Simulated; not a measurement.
# CSO: vibrations against volume, part 2 of 4

The task, for CSO: follow the modes with volume.

DFT PBEsol, scalar-relativistic, plane waves, PAW. Earlier steps stand in the parts before.

**3. Phonons at Γ at 0.98 V**

input.yaml

```yaml
crystal:
  lattice:
    - [3.220768857, 1.8595117666, 1.9896719575]
    - [-3.220768857, 1.8595117666, 1.9896719575]
    - [0.0, -3.7190235332, 1.9896719575]
  atoms:
    - { symbol: C, position: [0.7988797957, 0.7988797957, 0.7988797957] }
    - { symbol: S, position: [0.5370547376, 0.5370547376, 0.5370547376] }
    - { symbol: O, position: [0.9942654667, 0.9942654667, 0.9942654667] }
basis:
  ecutwfc: 420
kpoints:
  mp_grid: { grid: [6, 6, 6] }
hamiltonian:
  xc: pbesol
scf:
  occupations: { method: fixed }
output:
  eigenvalues: true
phonons:
  method: dfpt
  dielectric: true
  rigid_motions: translations
  eigenvectors: true
```

Started as:

```bash
$ dft run input.yaml --threads 4 --pin off --max-ram 10240MiB --backend cpu --events-out ev --progress --plain --runs-dir out
```

Standard output:

```text
Warning: RAYON_NUM_THREADS=4 ignored (pool sized by the plan → 4); use --threads N
Engine: dft, aarch64-unknown-linux-gnu
Pseudopotentials: kind: paw
Pseudopotential: C, paw, valence charge 4, recommended cutoff 420 eV (normal), C.paw
Pseudopotential: S, paw, valence charge 6, recommended cutoff 420 eV (normal), S.paw
Pseudopotential: O, paw, valence charge 6, recommended cutoff 420 eV (normal), O.paw
Functional definition: PBEsol
  exchange = pbesol_x
  correlation = pbesol_c
Crystal: 3 atoms, lattice volume = 71.498 Å³
Basis set: ecut = 420 eV, 1363 PW (Γ), exchange–correlation on 60×60×60 points (8 copies of the dense FFT grid, shifted against one another)
Bands: 12, of which v1, the nominal top of the filled ones, is band 8 counted from 1 (7 counted from 0)
Symmetry: 6 space group operations
k-points: 68 of 216 (irreducible under 2 space group operations, time reversal used)
Non-local potential: C, projectors of the file, l = 0: 2, l = 1: 2, l = 2: 1
Non-local potential: S, projectors of the file, l = 0: 2, l = 1: 2, l = 2: 2
Non-local potential: O, projectors of the file, l = 0: 2, l = 1: 2, l = 2: 1
PAW form: soft (Blöchl's): semilocal exchange-correlation on the pseudo side does not see the compensation charge
PAW frozen core: C, regenerated for the run's functional, and the local potential with it (the file was generated under x = pbe(κ = 0.804, μ = 0.2195149727645171), c = pbe(β = 0.06672455060314922))
PAW frozen core: S, regenerated for the run's functional, and the local potential with it (the file was generated under x = pbe(κ = 0.804, μ = 0.2195149727645171), c = pbe(β = 0.06672455060314922))
PAW frozen core: O, regenerated for the run's functional, and the local potential with it (the file was generated under x = pbe(κ = 0.804, μ = 0.2195149727645171), c = pbe(β = 0.06672455060314922))
PAW one-centre angular grid: C, 110 points (default); XC on 64 Gauss nodes
PAW one-centre angular grid: S, 110 points (default); XC on 64 Gauss nodes
PAW one-centre angular grid: O, 110 points (default); XC on 64 Gauss nodes
Initial density: superposition of atomic densities (neutral atoms: chi_scale 0, normalization atom), corrected by the library's trained network
Initial wavefunctions: pseudopotential atomic-orbital guess
Functional: x = pbesol(κ = 0.804, μ = 0.12345679012345678), c = pbesol(β = 0.046)
SCF iter   1: F=—  HF=-1691.291559 eV  |F-HF|=—  |Δ(HF+E_count)|=         —  Δρ=7.02e-3  dr2=4.58e-2  ethr=1.77e-3  ⟨swp⟩=5.0  Hψ=4760  notcnv=0  defer=135
preconditioner: auto → none  [insulator: Δε(μ)=4.890 eV  Ē_g=11.379 eV  n_scr=12 (ndim 8)  ℏωp=16.4 eV  f_vac=0.169  ε∞_Penn≈3.1]
SCF iter   2: F=—  HF=-1691.291533 eV  |F-HF|=—  |Δ(HF+E_count)|=   2.66e-5  Δρ=6.07e-3  dr2=4.31e-2  ethr=2.86e-4  ⟨swp⟩=2.1  Hψ=1913  notcnv=0  defer=136
SCF iter   3: F=—  HF=-1691.282363 eV  |F-HF|=—  |Δ(HF+E_count)|=   9.17e-3  Δρ=1.21e-3  dr2=7.01e-4  ethr=2.70e-4  ⟨swp⟩=2.9  Hψ=1333  notcnv=0  defer=136
SCF iter   4: F=—  HF=-1691.283071 eV  |F-HF|=—  |Δ(HF+E_count)|=   7.09e-4  Δρ=5.46e-4  dr2=2.20e-4  ethr=4.38e-6  ⟨swp⟩=2.0  Hψ=1496  notcnv=0  defer=136
SCF iter   5: F=—  HF=-1691.283197 eV  |F-HF|=—  |Δ(HF+E_count)|=   1.26e-4  Δρ=1.85e-4  dr2=1.45e-5  ethr=1.37e-6  ⟨swp⟩=2.0  Hψ=1361  notcnv=0  defer=136
SCF iter   6: F=—  HF=-1691.283251 eV  |F-HF|=—  |Δ(HF+E_count)|=   5.35e-5  Δρ=4.30e-5  dr2=7.95e-7  ethr=9.04e-8  ⟨swp⟩=2.0  Hψ=1211  notcnv=0  defer=119
SCF iter   7: F=—  HF=-1691.283255 eV  |F-HF|=—  |Δ(HF+E_count)|=   4.73e-6  Δρ=8.97e-6  dr2=3.17e-8  ethr=4.97e-9  ⟨swp⟩=2.0  Hψ=1292  notcnv=0
SCF iter   8: F=—  HF=-1691.283256 eV  |F-HF|=—  |Δ(HF+E_count)|=   1.65e-7  Δρ=1.69e-6  dr2=2.18e-9  ethr=1.98e-10  ⟨swp⟩=2.0  Hψ=1251  notcnv=0
SCF iter   9: F=-1691.283256 eV  HF=-1691.283256 eV  |F-HF|=5.59e-11  |Δ(HF+E_count)|=   1.05e-9  Δρ=3.48e-7  dr2=7.88e-11  ethr=1.00e-12  ⟨swp⟩=7.8  Hψ=6035  notcnv=0
SCF 1 converged in 9 iterations: F = -1691.283256 eV  dr2 = 7.88e-11
NSCF: frozen V_eff on 2 k-points
DFPT response loops at Γ: preconditioner auto → none (the input reference at scf.mixing.eps_inf says where Resta's filter doesn't serve); β = 0.50; Broyden in place of MSR1
SCF converged after 9 iterations
Free energy (F): -1691.283256 eV
Harris-Foulkes:  -1691.283256 eV  (|F-HF|=5.59e-11)
Internal energy: -1691.283256 eV  (E = F + TS)
E sigma→0 (E₀):  -1691.283256 eV
Fermi energy:    -1.357355 eV
--- Per-component energies (eV) ---
  E_band       = -131.257504
  E_kinetic    = 364.533380
  E_local      = -1010.013208  (includes V_loc(G=0)·N_el)
  E_nonlocal   = 106.214764
  E_hartree    = 344.567023
  E_xc         = -211.853171
  E_vxc        = -233.458148  (∫ρ·V_xc dr)
  E_paw        = -832.039735  (= ΣΔE_a)
  E_vpaw       = -47.670863  (= ΣTr[D̂ρ^β])
  E_aug_tail   = 0.002433  (compensation charges beyond the density's cutoff)
  E_ewald      = -452.813080
  E_core_change = 0.118338  (= ΣΔE_core)
  E_smearing   = -0.000000  (= −TS)
  E_closure    = 0.000000  (closes the sum)
  Σ components = -1691.283256   (vs F -1691.283256, Δ=0.00e0)
--- Band table (eV; the first three rows and the last of 68) ---
  k-point 0: bands = ["-22.6174", "-14.7257", "-7.8833", "-5.6196", "-5.6196", "-5.3966", "-1.5119", "-1.5119", "3.5121", "3.5121", "4.2423", "7.2096"]
  k-point 1: bands = ["-22.6148", "-14.7227", "-7.7960", "-5.7301", "-5.6234", "-5.4958", "-1.6099", "-1.4740", "3.5479", "3.6264", "4.7350", "7.1896"]
  k-point 2: bands = ["-22.6095", "-14.7167", "-7.5794", "-6.0330", "-5.6441", "-5.6305", "-1.7894", "-1.3967", "3.6198", "3.9611", "5.8071", "7.1605"]
  k-point 67: bands = ["-22.5918", "-14.6240", "-7.5295", "-5.9932", "-5.9932", "-5.9403", "-1.9411", "-1.9411", "4.3686", "4.3686", "6.1279", "8.2685"]
--- Phonons (Γ-DFPT): 6 representative perturbations + reference, on 68 of 216 k-points (Σ response iterations 19) ---
  k mesh reduced under 2 symmetry operations, with k and −k counted as one. Each operation leaves every solved perturbation unchanged. A smaller set is not considered because the run solves the response to a homogeneous field
  ASR residual: 4.690e-4 → 0.000e0 eV/Å²; symmetrization residual: 1.191e-5 eV/Å²
  ASR residual per site (eV/Å²): 3.23e-4 1.04e-4 4.69e-4
  Γ frequencies (cm⁻¹): 0.00 0.00 0.00 67.44 67.44 504.01 504.01 873.35 2025.85
  ε∞ (high-frequency dielectric tensor):
        1.959033     0.000000     0.000000
        0.000000     1.959033    -0.000000
        0.000000    -0.000000     2.978010
  ε⁰ (static dielectric tensor: ions relaxed, cell fixed):
        2.124203    -0.000000     0.000000
       -0.000000     2.124203    -0.000000
        0.000000    -0.000000     3.199736
  ε⁰ − ε∞ (ionic part):
        0.165170    -0.000000     0.000000
       -0.000000     0.165170     0.000000
        0.000000     0.000000     0.221726
  softest optical mode at Γ: 67.44 cm⁻¹; the repairs (sum rule, projections) moved no ω² at Γ by more than (3.22 cm⁻¹)²
  Born effective charges Z* (e; rows j = field, columns β = displacement):
    site 0:
         0.13280   -0.00000    0.00000
         0.00000    0.13280   -0.00000
         0.00000   -0.00000    3.33403
    site 1:
         0.04970    0.00000    0.00000
         0.00000    0.04970    0.00000
         0.00000    0.00000   -0.98986
    site 2:
        -0.18250    0.00000   -0.00000
         0.00000   -0.18250    0.00000
         0.00000    0.00000   -2.34418
  Z* charge neutrality: 3.111e-5 e pre-enforcement
  k-mesh period / interband length: 25.3 Å / 1.08 Å = 23.47 at k = (0.0000, 0.0000, 0.0000), direct gap 5.024 eV — 14 or more, which is no proof of convergence
  optical modes at Γ without the LO–TO term, one row a degenerate level:
      ω (cm⁻¹)  modes    IR ((D/Å)²/amu)
         67.44      2             0.0482
        504.01      2             0.1191
        873.35      1             0.1196
       2025.85      1            29.8608
  optical modes at Γ + LO–TO along q̂ = [1.0000, 0.0000, 0.0000]:
      ω (cm⁻¹)  modes    IR ((D/Å)²/amu)
         67.44      1             0.0241
         70.10      1             0.0239
        504.01      1             0.0596
        504.91      1             0.0597
        873.35      1             0.1196
       2025.85      1            29.8608
  optical modes at Γ + LO–TO along q̂ = [0.0000, 1.0000, 0.0000]:
      ω (cm⁻¹)  modes    IR ((D/Å)²/amu)
         67.44      1             0.0241
         70.10      1             0.0239
        504.01      1             0.0596
        504.91      1             0.0597
        873.35      1             0.1196
       2025.85      1            29.8608
  optical modes at Γ + LO–TO along q̂ = [0.0000, 0.0000, 1.0000]:
      ω (cm⁻¹)  modes    IR ((D/Å)²/amu)
         67.44      2             0.0482
        504.01      2             0.1191
        873.98      1             0.1008
       2098.40      1            29.8797
```

It took 26 s on 4 threads of Arm Neoverse N1, shared host; peak memory 0.54 GiB.

The optical modes at Γ, the three translations left out and without the macroscopic field of LO modes (i: imaginary):

```csv
cm⁻¹,meV,modes,IR intensity ((D/Å)²/amu)
67,8.4,2,0.05
504,62.5,2,0.12
873,108.3,1,0.12
2026,251.2,1,29.86
```

Born effective charges (e), diagonal parts, one row a distinct site:

```csv
atom,Z*xx,Z*yy,Z*zz,mean
C1,0.13,0.13,3.33,1.20
S2,0.05,0.05,-0.99,-0.30
O3,-0.18,-0.18,-2.34,-0.90
```

Each polar mode adds Δε = (4.92064×10⁷/V)·S/ν² along z (S its oscillator strength in e²/amu, ν in cm⁻¹, V = 71.50 Å³):

```csv
ν (cm⁻¹),S_zz,Δε
873.4,0.0052,0.00
2025.8,1.2943,0.22
```

The sum is 0.22; with ε∞,zz = 2.98 that makes 3.20, and the run's static tensor has 3.20.

For a wave vector along z the longitudinal modes lie at 874, 2098 cm⁻¹. The Lyddane–Sachs–Teller product Π(ν_LO/ν_TO)² = 1.07 matches ε0/ε∞ = 1.07.

(Continued in part 3 of 4.)
